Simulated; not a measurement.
# CsBeSiPb2: a trial structure relaxed

Where does this trial cell of CsBeSiPb2 go when cell and atoms are let free?

Method: DFT PBE, scalar-relativistic, plane waves, PAW.

**1. The structure to begin with**

It takes space group P4/mmm (No. 123, tetragonal). Conventional cell: a = 4.898 Å, b = 4.898 Å, c = 4.908 Å, α = 90.00°, β = 90.00°, γ = 90.00°. Around Cs (site symmetry 4/mmm) lie 4 Be at 3.46 Å and 8 Pb at 3.47 Å. Be (site symmetry 4/mmm) has 2 Si at 2.45 Å as nearest neighbours. Around Si (site symmetry 4/mmm) lie 4 Pb at 2.45 Å and 2 Be at 2.45 Å. Around Pb (site symmetry mmm) lie 2 Si at 2.45 Å.

Structure file:

```cif
data_structure
_symmetry_space_group_name_H-M 'P 1'
_symmetry_Int_Tables_number 1
_cell_length_a 4.8977
_cell_length_b 4.8977
_cell_length_c 4.9084
_cell_angle_alpha 90.000
_cell_angle_beta 90.000
_cell_angle_gamma 90.000
_cell_volume 117.74
loop_
_atom_site_label
_atom_site_type_symbol
_atom_site_fract_x
_atom_site_fract_y
_atom_site_fract_z
_atom_site_occupancy
Cs1 Cs 0.00000 0.00000 0.00000 1
Be1 Be 0.50000 0.50000 0.00000 1
Si1 Si 0.50000 0.50000 0.50000 1
Pb1 Pb 0.50000 0.00000 0.50000 1
Pb2 Pb 0.00000 0.50000 0.50000 1
```

A structure generator made this guess: species swapped into a database cell of BaTaNO2 (P4/mmm, No. 123), with Cs on the Ba sites, Si on the Ta sites, Be on the N sites and Pb on the O sites. Lengths come from tabulated atomic sizes and are only a guess.

**2. Probe: one point on a coarse mesh**

Input file input.yaml:

```yaml
crystal:
  lattice:
    - [4.89767817, 0.0, 0.0]
    - [0.0, 4.89767817, 0.0]
    - [0.0, 0.0, 4.908364]
  atoms:
    - { symbol: Cs, position: [0.0, 0.0, 0.0] }
    - { symbol: Be, position: [0.5, 0.5, 0.0] }
    - { symbol: Si, position: [0.5, 0.5, 0.5] }
    - { symbol: Pb, position: [0.5, 0.0, 0.5] }
    - { symbol: Pb, position: [0.0, 0.5, 0.5] }
basis:
  ecutwfc: 420
kpoints:
  mp_grid: { grid: [4, 4, 4] }
hamiltonian:
  xc: pbe
scf:
  occupations: { method: gaussian, width: 0.1 }
  lower_state_search: "off"
output:
  forces: true
  stress: true
  eigenvalues: true
```

On the command line:

```
dft run input.yaml --threads 1 --pin off --max-ram 2048MiB --backend cpu --events-out ev --progress --plain --runs-dir out
```

Log, shortened:

```text
[...]
SCF converged after 7 iterations
Free energy (F): -30206.727379 eV
[...]
E sigma→0 (E₀):  -30206.722916 eV
Entropy (-TS):   -0.008926 eV (-1.785 meV/atom)
Fermi energy:    10.418188 eV
[...]
--- Forces (eV/Å), atoms counted from 1 ---
  atom   1  Cs     0.00000000     0.00000000     0.00000000
  atom   2  Be     0.00000000     0.00000000     0.00000000
  atom   3  Si     0.00000000    -0.00000000     0.00000000
  atom   4  Pb    -0.00000000    -0.00000000     0.00000000
  atom   5  Pb     0.00000000     0.00000000     0.00000000
[...]
--- Stress (GPa, compression-positive) ---
       25.228177       0.000000       0.000000
        0.000000      25.228177       0.000000
        0.000000       0.000000       2.805376
  P = ⅓ Tr σ = 17.7539 GPa (177.539 kbar)
--- Band table (eV; the first three rows and the last of 18) ---
  k-point 0: bands = ["-11.5102", "-7.3798", "-7.0283", "-6.8816", "-6.7723", "-6.7533", "-6.7533", "-6.6487", "-6.6487", "-6.5825", "-6.5280", "-1.5987", "1.1877", "1.3927", "1.3927", "2.9431", "5.8285", "5.8285", "6.7914", "6.8530", "9.5724", "12.4169", "12.4169", "12.4250", "13.9009", [...]
[...]
```

Run time: 4.9 s. Hardware: 1 thread of Arm Neoverse V1, shared host; peak memory 0.39 GiB.

The probe gives pressure 17.8 GPa, largest force 0.00 eV/Å, gap on this mesh none (metal). A cheap, loose relaxation comes first.

**3. A loose first relaxation**

input.yaml: that of step 2 with these lines changed.

```diff
@@ -24 +24,6 @@
   eigenvalues: true
+relax:
+  adjacent_minimum: "off"
+  f_tol: 0.04
+  max_steps: 70
+  cell: { stress_tol: 0.4 }
```

On the command line:

```
dft run input.yaml --threads 1 --pin off --max-ram 2048MiB --backend cpu --events-out ev --progress --plain --runs-dir out
```

Log:

```text
Warning: RAYON_NUM_THREADS=1 ignored (pool sized by the plan → 1); use --threads N
Engine: dft, aarch64-unknown-linux-gnu
Pseudopotentials: kind: paw
Pseudopotential: Cs, paw, valence charge 9, recommended cutoff 420 eV (normal), Cs.paw
Pseudopotential: Be, paw, valence charge 2, recommended cutoff 420 eV (normal), Be.paw
Pseudopotential: Si, paw, valence charge 4, recommended cutoff 420 eV (normal), Si.paw
Pseudopotential: Pb, paw, valence charge 14, recommended cutoff 420 eV (normal), Pb.paw
Functional definition: PBE
  parameter kappa = 0.804
  parameter beta = 0.06672455060314922
  exchange = pbe_x(kappa = kappa, mu = beta*pi^2/3)
  correlation = pbe_c(beta = beta)
Crystal: 5 atoms, lattice volume = 117.738 Å³
Basis set: ecut = 420 eV, 2325 PW (Γ), exchange–correlation on 72×72×72 points (8 copies of the dense FFT grid, shifted against one another)
Bands: 27, of which v1, the nominal top of the filled ones, is band 22 counted from 1 (21 counted from 0)
Symmetry: 16 space group operations
Space group: P4/mmm (ITA 123), of the structure as read, at distance tolerance 4.9e-5 Å
k-points: 18 of 64
Non-local potential: Cs, projectors of the file, l = 0: 3, l = 1: 2, l = 2: 2, l = 3: 2
Non-local potential: Be, projectors of the file, l = 0: 2, l = 1: 2, l = 2: 1
Non-local potential: Si, projectors of the file, l = 0: 2, l = 1: 2, l = 2: 2
Non-local potential: Pb, projectors of the file, l = 0: 2, l = 1: 2, l = 2: 2, l = 3: 2
PAW form: soft (Blöchl's): semilocal exchange-correlation on the pseudo side does not see the compensation charge
PAW one-centre angular grid: Cs, 194 points (default); XC on 64 Gauss nodes
PAW one-centre angular grid: Be, 110 points (default); XC on 64 Gauss nodes
PAW one-centre angular grid: Si, 110 points (default); XC on 64 Gauss nodes
PAW one-centre angular grid: Pb, 590 points (default); XC on 64 Gauss nodes
Initial density: superposition of atomic densities (neutral atoms: chi_scale 0, normalization atom), corrected by the library's trained network
Initial wavefunctions: pseudopotential atomic-orbital guess
Functional: x = pbe(κ = 0.804, μ = 0.2195149727645171), c = pbe(β = 0.06672455060314922)
SCF iter   1: F=—  HF=-30206.755982 eV  |F-HF|=—  |Δ(HF+E_count)|=         —  Δρ=5.18e-3  dr2=9.06e-2  ethr=1.77e-3  ⟨swp⟩=11.2  Hψ=3212  notcnv=0
preconditioner: auto → Resta (q_TF=auto, 2.307 Å⁻¹)  ε∞=3.5  [insulator: Δε(μ)=0.169 eV  Ē_g=14.198 eV  σ=0.100 eV  W_gap=0.68  n_scr=26 (ndim 8)  ℏωp=22.4 eV  f_vac=0.000  D(μ)=1.02/eV (n_scr^D=0)  ε∞_Penn≈3.5]
SCF iter   2: F=—  HF=-30206.733247 eV  |F-HF|=—  |Δ(HF+E_count)|=   2.27e-2  Δρ=2.66e-3  dr2=1.95e-2  ethr=2.11e-4  ⟨swp⟩=2.0  Hψ=704  notcnv=0  defer=8
SCF iter   3: F=—  HF=-30206.727558 eV  |F-HF|=—  |Δ(HF+E_count)|=   5.69e-3  Δρ=4.95e-4  dr2=5.01e-4  ethr=4.53e-5  ⟨swp⟩=2.6  Hψ=883  notcnv=0  defer=8
SCF iter   4: F=—  HF=-30206.727472 eV  |F-HF|=—  |Δ(HF+E_count)|=   8.56e-5  Δρ=1.71e-4  dr2=9.46e-5  ethr=1.17e-6  ⟨swp⟩=3.2  Hψ=812  notcnv=0  defer=8
SCF iter   5: F=—  HF=-30206.727378 eV  |F-HF|=—  |Δ(HF+E_count)|=   9.38e-5  Δρ=3.96e-5  dr2=2.86e-6  ethr=2.20e-7  ⟨swp⟩=2.3  Hψ=713  notcnv=0  defer=8
SCF iter   6: F=—  HF=-30206.727379 eV  |F-HF|=—  |Δ(HF+E_count)|=   8.51e-7  Δρ=1.18e-5  dr2=1.99e-7  ethr=6.64e-9  ⟨swp⟩=2.1  Hψ=878  notcnv=0  defer=8
SCF iter   7: F=-30206.727379 eV  HF=-30206.727379 eV  |F-HF|=6.55e-10  |Δ(HF+E_count)|=   4.79e-8  Δρ=1.79e-6  dr2=5.36e-9  ethr=2.33e-10  ⟨swp⟩=11.9  Hψ=2701  notcnv=0
SCF 1 converged in 7 iterations: F = -30206.727379 eV  dr2 = 5.36e-9
relax step   1: F+E_penalty+E_count = -30206.72737913 eV  Δ(F+E_penalty+E_count) = +0.000e0 eV  max|allowed force component| = 8.555e-29 eV/Å  Δτ_max = 0.0000 Å  P = +17.754 GPa  Ω = 117.738 Å³  (7 SCF iters, dr2 threshold 1.00e-7 eV, accepted)
Crystal: 5 atoms, lattice volume = 130.040 Å³
Basis set: ecut = 420 eV, 2537 PW (Γ), exchange–correlation on 72×72×72 points (8 copies of the dense FFT grid, shifted against one another)
Initial density: handed on by an earlier stage of this run
Initial wavefunctions: those handed on with the density
iter 1 solved again at ethr=3.68e-4 eV; its pass at ethr=3.10e-3 eV (dr2=1.58e-1 eV) is discarded
SCF iter   1: F=—  HF=-30208.181875 eV  |F-HF|=—  |Δ(HF+E_count)|=         —  Δρ=5.98e-3  dr2=1.62e-1  ethr=3.68e-4  ⟨swp⟩=1.4  Hψ=3298  notcnv=0
preconditioner: auto → Kerker (q_TF=auto, 2.269 Å⁻¹)  [metal: Δε(μ)=0.024 eV  Ē_g=13.505 eV  σ=0.100 eV  W_gap=0.14  n_scr=26 (ndim 8)  ℏωp=20.9 eV  f_vac=0.000  D(μ)=4.44/eV (n_scr^D=30)]
SCF iter   2: F=—  HF=-30208.154242 eV  |F-HF|=—  |Δ(HF+E_count)|=   2.76e-2  Δρ=3.16e-3  dr2=4.13e-2  ethr=3.68e-4  ⟨swp⟩=1.8  Hψ=514  notcnv=0
SCF iter   3: F=—  HF=-30208.145329 eV  |F-HF|=—  |Δ(HF+E_count)|=   8.91e-3  Δρ=5.36e-4  dr2=6.48e-4  ethr=9.61e-5  ⟨swp⟩=2.0  Hψ=710  notcnv=0
SCF iter   4: F=—  HF=-30208.145164 eV  |F-HF|=—  |Δ(HF+E_count)|=   1.65e-4  Δρ=1.37e-4  dr2=6.16e-5  ethr=1.51e-6  ⟨swp⟩=2.1  Hψ=839  notcnv=0  defer=1
SCF iter   5: F=—  HF=-30208.145112 eV  |F-HF|=—  |Δ(HF+E_count)|=   5.25e-5  Δρ=5.01e-5  dr2=6.23e-6  ethr=1.43e-7  ⟨swp⟩=2.9  Hψ=890  notcnv=0  defer=1
SCF iter   6: F=-30208.145111 eV  HF=-30208.145111 eV  |F-HF|=1.36e-7  |Δ(HF+E_count)|=   6.55e-7  Δρ=1.04e-5  dr2=3.98e-7  ethr=1.16e-9  ⟨swp⟩=7.4  Hψ=2797  notcnv=0
SCF 2 converged in 6 iterations: F = -30208.145111 eV  dr2 = 3.98e-7
relax step   2: F+E_penalty+E_count = -30208.14511084 eV  Δ(F+E_penalty+E_count) = -1.418e0 eV  max|allowed force component| = 4.355e-29 eV/Å  Δτ_max = 0.0000 Å  P = +9.308 GPa  Ω = 130.040 Å³  energy of the carried Pulay correction = -1.400e-3 eV  (6 SCF iters, dr2 threshold 5.00e-7 eV, accepted)
Crystal: 5 atoms, lattice volume = 140.623 Å³
Basis set: ecut = 420 eV, 2745 PW (Γ), exchange–correlation on 72×72×72 points (8 copies of the dense FFT grid, shifted against one another)
iter 1 solved again at ethr=1.85e-4 eV; its pass at ethr=3.10e-3 eV (dr2=7.94e-2 eV) is discarded
SCF iter   1: F=—  HF=-30208.981851 eV  |F-HF|=—  |Δ(HF+E_count)|=         —  Δρ=4.40e-3  dr2=8.12e-2  ethr=1.85e-4  ⟨swp⟩=1.7  Hψ=3346  notcnv=0
preconditioner: auto → Kerker (q_TF=auto, 2.239 Å⁻¹)  [metal: Δε(μ)=0.015 eV  Ē_g=13.243 eV  σ=0.100 eV  W_gap=0.08  n_scr=26 (ndim 8)  ℏωp=20.1 eV  f_vac=0.000  D(μ)=5.05/eV (n_scr^D=30)]
SCF iter   2: F=—  HF=-30208.968260 eV  |F-HF|=—  |Δ(HF+E_count)|=   1.36e-2  Δρ=2.50e-3  dr2=2.43e-2  ethr=1.85e-4  ⟨swp⟩=1.3  Hψ=491  notcnv=0
SCF iter   3: F=—  HF=-30208.963036 eV  |F-HF|=—  |Δ(HF+E_count)|=   5.22e-3  Δρ=4.49e-4  dr2=5.48e-4  ethr=5.65e-5  ⟨swp⟩=2.2  Hψ=679  notcnv=0
SCF iter   4: F=—  HF=-30208.962976 eV  |F-HF|=—  |Δ(HF+E_count)|=   6.02e-5  Δρ=1.38e-4  dr2=7.48e-5  ethr=1.27e-6  ⟨swp⟩=2.1  Hψ=779  notcnv=0
SCF iter   5: F=—  HF=-30208.963070 eV  |F-HF|=—  |Δ(HF+E_count)|=   9.37e-5  Δρ=4.93e-5  dr2=5.02e-6  ethr=1.74e-7  ⟨swp⟩=2.6  Hψ=807  notcnv=0
SCF iter   6: F=-30208.963071 eV  HF=-30208.963071 eV  |F-HF|=8.17e-8  |Δ(HF+E_count)|=   1.08e-6  Δρ=1.13e-5  dr2=1.91e-7  ethr=1.16e-9  ⟨swp⟩=8.2  Hψ=2447  notcnv=0
SCF 3 converged in 6 iterations: F = -30208.963071 eV  dr2 = 1.91e-7
relax step   3: F+E_penalty+E_count = -30208.96307071 eV  Δ(F+E_penalty+E_count) = -8.180e-1 eV  max|allowed force component| = 6.078e-29 eV/Å  Δτ_max = 0.0000 Å  P = +4.414 GPa  Ω = 140.623 Å³  energy of the carried Pulay correction = -2.503e-3 eV  (6 SCF iters, dr2 threshold 5.00e-7 eV, accepted)
[... from here on, the SCF cycles and remarks between the steps are left out ...]
relax step   4: F+E_penalty+E_count = -30209.36265533 eV  Δ(F+E_penalty+E_count) = -3.996e-1 eV  max|allowed force component| = 8.078e-29 eV/Å  Δτ_max = 0.0000 Å  P = +0.997 GPa  Ω = 149.307 Å³  energy of the carried Pulay correction = -3.347e-3 eV  (6 SCF iters, dr2 threshold 5.00e-7 eV, accepted)
relax step   5: F+E_penalty+E_count = -30209.59313168 eV  Δ(F+E_penalty+E_count) = -2.305e-1 eV  max|allowed force component| = 2.690e-28 eV/Å  Δτ_max = 0.0000 Å  P = +0.097 GPa  Ω = 149.592 Å³  energy of the carried Pulay correction = -3.384e-3 eV  (6 SCF iters, dr2 threshold 5.00e-7 eV, accepted)
relax step   6: F+E_penalty+E_count = -30209.64786513 eV  Δ(F+E_penalty+E_count) = -5.473e-2 eV  max|allowed force component| = 2.431e-28 eV/Å  Δτ_max = 0.0000 Å  P = +1.164 GPa  Ω = 146.835 Å³  energy of the carried Pulay correction = -3.134e-3 eV  (6 SCF iters, dr2 threshold 5.00e-7 eV, accepted)
relax step   7: F+E_penalty+E_count = -30209.64776498 eV  Δ(F+E_penalty+E_count) = +1.001e-4 eV  max|allowed force component| = 5.814e-28 eV/Å  Δτ_max = 0.0000 Å  P = -1.016 GPa  Ω = 155.176 Å³  energy of the carried Pulay correction = -3.902e-3 eV  (6 SCF iters, dr2 threshold 5.00e-7 eV, accepted)
relax step   8: F+E_penalty+E_count = -30209.66429893 eV  Δ(F+E_penalty+E_count) = -1.653e-2 eV  max|allowed force component| = 8.031e-29 eV/Å  Δτ_max = 0.0000 Å  P = -0.016 GPa  Ω = 150.912 Å³  energy of the carried Pulay correction = -3.514e-3 eV  (5 SCF iters, dr2 threshold 5.00e-7 eV, accepted)
relax step   9: F+E_penalty+E_count = -30209.72785306 eV  Δ(F+E_penalty+E_count) = -6.355e-2 eV  max|allowed force component| = 7.983e-29 eV/Å  Δτ_max = 0.0000 Å  P = +0.662 GPa  Ω = 150.912 Å³  stress off target by 9.91e-1 GPa  SCF on the basis re-selected at this cell (its energy is not comparable with the rows above)  (6 SCF iters)
relax step  10: F+E_penalty+E_count = -30209.74273605 eV  Δ(F+E_penalty+E_count) = -1.488e-2 eV  max|allowed force component| = 1.988e-29 eV/Å  Δτ_max = 0.0000 Å  P = +0.237 GPa  Ω = 153.852 Å³  energy of the carried Pulay correction = -2.637e-4 eV  (5 SCF iters, dr2 threshold 5.00e-7 eV, accepted)
iter 1 solved again at ethr=9.91e-7 eV; its pass at ethr=3.10e-3 eV (dr2=4.26e-4 eV) is discarded
SCF iter   1: F=—  HF=-30209.742843 eV  |F-HF|=—  |Δ(HF+E_count)|=         —  Δρ=2.67e-5  dr2=4.14e-7  ethr=9.91e-7  ⟨swp⟩=3.0  Hψ=3979  notcnv=0
eigensolver tolerance schedule: the retry pair's looser diagonalisation over-reported the residual by 1029.53 of it (diagonalisation noise at 0.49 of the residual, at the tolerance the schedule requests for it); recorded, not acted on — ethr = c·dr2/N_el stays at c = 1.0e-1
preconditioner: auto → Kerker (q_TF=auto, 2.206 Å⁻¹)  [metal: Δε(μ)=0.024 eV  Ē_g=13.056 eV  σ=0.100 eV  W_gap=0.13  n_scr=30 (ndim 8)  ℏωp=19.2 eV  f_vac=0.000  D(μ)=5.02/eV (n_scr^D=38)]
SCF iter   2: F=—  HF=-30209.742999 eV  |F-HF|=—  |Δ(HF+E_count)|=   1.56e-4  Δρ=1.40e-5  dr2=1.55e-7  ethr=9.62e-10  ⟨swp⟩=2.5  Hψ=937  notcnv=0
SCF iter   3: F=—  HF=-30209.743000 eV  |F-HF|=—  |Δ(HF+E_count)|=   7.69e-7  Δρ=2.74e-6  dr2=2.98e-8  ethr=3.60e-10  ⟨swp⟩=2.9  Hψ=866  notcnv=0
SCF iter   4: F=-30209.743000 eV  HF=-30209.743000 eV  |F-HF|=5.09e-11  |Δ(HF+E_count)|=   2.30e-9  Δρ=9.63e-7  dr2=2.94e-9  ethr=7.44e-12  ⟨swp⟩=5.2  Hψ=2344  notcnv=0
SCF 11 converged in 4 iterations: F = -30209.743000 eV  dr2 = 2.94e-9
relax step  11: F+E_penalty+E_count = -30209.74299972 eV  Δ(F+E_penalty+E_count) = -2.637e-4 eV  max|allowed force component| = 2.004e-29 eV/Å  Δτ_max = 0.0000 Å  P = +0.236 GPa  Ω = 153.852 Å³  stress off target by 3.42e-1 GPa  SCF on the basis re-selected at this cell (its energy is not comparable with the rows above)  (4 SCF iters)
basis re-selected at this cell: Δ(F+E_penalty+E_count) = -2.637e-4 eV, ΔP = -0.001 GPa vs the last step (what re-selecting the basis moved, of the pressure what is left beyond the Pulay correction that the steps carried, after the strain that the cell walked since its last selection, with what the two solves' SCF thresholds leave and, on support functions, any second-order correction that the steps lacked; it is no measure of the basis error at this ecutwfc). This SCF's stress stands 3.42e-1 GPa from its target on what of the cell is left free (relax.cell.stress_tol is 4.00e-1 GPa) and its largest allowed force component is 2.00e-29 eV/Å (relax.f_tol is 4.00e-2 eV/Å): within both
SCF converged after 4 iterations
Free energy (F): -30209.743000 eV
Harris-Foulkes:  -30209.743000 eV  (|F-HF|=5.09e-11)
Internal energy: -30209.717886 eV  (E = F + TS)
E sigma→0 (E₀):  -30209.730443 eV
Entropy (-TS):   -0.025113 eV (-5.023 meV/atom)
Fermi energy:    7.291871 eV
--- Per-component energies (eV) ---
  E_band       = -192.557768
  E_kinetic    = 776.110193
  E_local      = -2857.377602  (includes V_loc(G=0)·N_el)
  E_nonlocal   = 760.004231
  E_hartree    = 1139.197910
  E_xc         = -687.391019
  E_vxc        = -454.577162  (∫ρ·V_xc dr)
  E_paw        = -26450.596985  (= ΣΔE_a)
  E_vpaw       = -695.112886  (= ΣTr[D̂ρ^β])
  E_aug_tail   = 0.000103  (compensation charges beyond the density's cutoff)
  E_ewald      = -2889.664718
  E_smearing   = -0.025113  (= −TS)
  E_closure    = -0.000000  (closes the sum)
  Σ components = -30209.743000   (vs F -30209.743000, Δ=0.00e0)
--- Forces (eV/Å), atoms counted from 1 ---
  atom   1  Cs     0.00000000     0.00000000     0.00000000
  atom   2  Be    -0.00000000    -0.00000000     0.00000000
  atom   3  Si     0.00000000     0.00000000     0.00000000
  atom   4  Pb     0.00000000     0.00000000     0.00000000
  atom   5  Pb     0.00000000     0.00000000     0.00000000
  max |Σ_I F_I| component: 2.60e-29 eV/Å
--- Stress (GPa, compression-positive) ---
        0.342484       0.000000       0.000000
        0.000000       0.342484       0.000000
        0.000000       0.000000       0.023098
  P = ⅓ Tr σ = 0.2360 GPa (2.360 kbar)
--- Band table (eV; the first three rows and the last of 18) ---
  k-point 0: bands = ["-14.8872", "-9.7819", "-9.7420", "-9.7376", "-9.7332", "-9.7299", "-9.7299", "-9.7107", "-9.6813", "-9.6813", "-9.6698", "-2.8848", "-1.9486", "-1.9486", "-1.5721", "-0.8282", "1.3049", "3.7693", "3.7693", "4.5677", "8.2438", "8.4319", "8.4319", "9.7390", "9.7709", "9.7929", "9.9390"]
  k-point 1: bands = ["-14.8595", "-9.7839", "-9.7412", "-9.7386", "-9.7386", "-9.7324", "-9.7236", "-9.6930", "-9.6868", "-9.6868", "-9.6694", "-2.9822", "-1.8441", "-1.8441", "-1.5836", "-0.6153", "1.5738", "3.3312", "3.9885", "3.9885", "7.4501", "7.7540", "7.7540", "7.8254", "9.5460", "9.5460", "10.3590"]
  k-point 2: bands = ["-14.8315", "-9.7872", "-9.7473", "-9.7473", "-9.7404", "-9.7318", "-9.7086", "-9.6923", "-9.6923", "-9.6753", "-9.6691", "-3.1449", "-1.7338", "-1.7338", "-1.4255", "-0.3640", "1.8507", "2.3829", "4.2291", "4.2291", "6.1611", "6.9169", "7.4787", "7.4787", "8.1659", "8.1659", "11.3373"]
  k-point 17: bands = ["-14.8340", "-9.7521", "-9.7521", "-9.7336", "-9.7324", "-9.7206", "-9.7206", "-9.7042", "-9.6840", "-9.6744", "-9.6744", "-2.3307", "-1.8680", "-1.8680", "-1.1029", "-1.1029", "-0.9439", "2.9273", "5.8801", "5.8801", "6.8334", "8.4648", "8.4648", "8.8086", "8.9632", "9.6309", "10.7572"]
--- Relaxed structure (9 steps of the walk, 9 accepted, 2 SCFs on fresh bases) ---
  F+E_penalty+E_count = -30209.74299972 eV   max|allowed force component| = 2.004e-29 eV/Å   (the final SCF, on the basis selected at the relaxed cell)
  cell:  # Å, volume = 153.8519 Å³
    - [5.977305875387098, 3.8490626073920867e-33, 0.0]
    - [3.8490626073920867e-33, 5.977305875387098, 0.0]
    - [0.0, 0.0, 4.306178518593248]
  atoms:
    - { symbol: Cs, position: [-5.9347164624636065e-34, -4.6702209663646393e-35, 0.0] }
    - { symbol: Be, position: [0.5, 0.5, 0.0] }
    - { symbol: Si, position: [0.5, 0.5, 0.5] }
    - { symbol: Pb, position: [0.5, 1.1293935667539636e-35, 0.5] }
    - { symbol: Pb, position: [3.555132027411276e-34, 0.5, 0.5] }
```

Wall time 55 s (1 thread of Arm Neoverse V1, shared host); peak memory 0.43 GiB.

Step by step:

| step | energy from step 1 (eV/cell) | largest force component (eV/Å) | pressure (GPa) | volume (Å³) |
| --- | --- | --- | --- | --- |
| 1 | 0.0000 | 0.0000 | 17.75 | 117.74 |
| 2 | -1.4177 | 0.0000 | 9.31 | 130.04 |
| 3 | -2.2357 | 0.0000 | 4.41 | 140.62 |
| 4 | -2.6353 | 0.0000 | 1.00 | 149.31 |
| 5 | -2.8658 | 0.0000 | 0.10 | 149.59 |
| 6 | -2.9205 | 0.0000 | 1.16 | 146.84 |
| 7 | -2.9204 | 0.0000 | -1.02 | 155.18 |
| 8 | -2.9369 | 0.0000 | -0.02 | 150.91 |
| 9 | -3.0005 | 0.0000 | 0.66 | 150.91 |
| 10 | -3.0154 | 0.0000 | 0.24 | 153.85 |
| 11 | -3.0156 | 0.0000 | 0.24 | 153.85 |

Step 1 is the start. Steps 9, 11 each repeat the geometry before them on a plane-wave basis chosen anew, so the energy can jump there without any move.

|  | before | after | change |
| --- | --- | --- | --- |
| a (Å) | 4.898 | 5.977 | +22.0 % |
| b (Å) | 4.898 | 5.977 | +22.0 % |
| c (Å) | 4.908 | 4.306 | -12.3 % |
| volume (Å³/atom) | 23.55 | 30.77 | +30.7 % |
| shortest distance (Å) | 2.449 | 2.153 | -12.1 % |
| space group (0.01 Å) | P4/mmm | P4/mmm | same |

The run keeps the 16 symmetry operations of the start, so it could not have lowered the symmetry.

(Continued in part 2 of 2.)
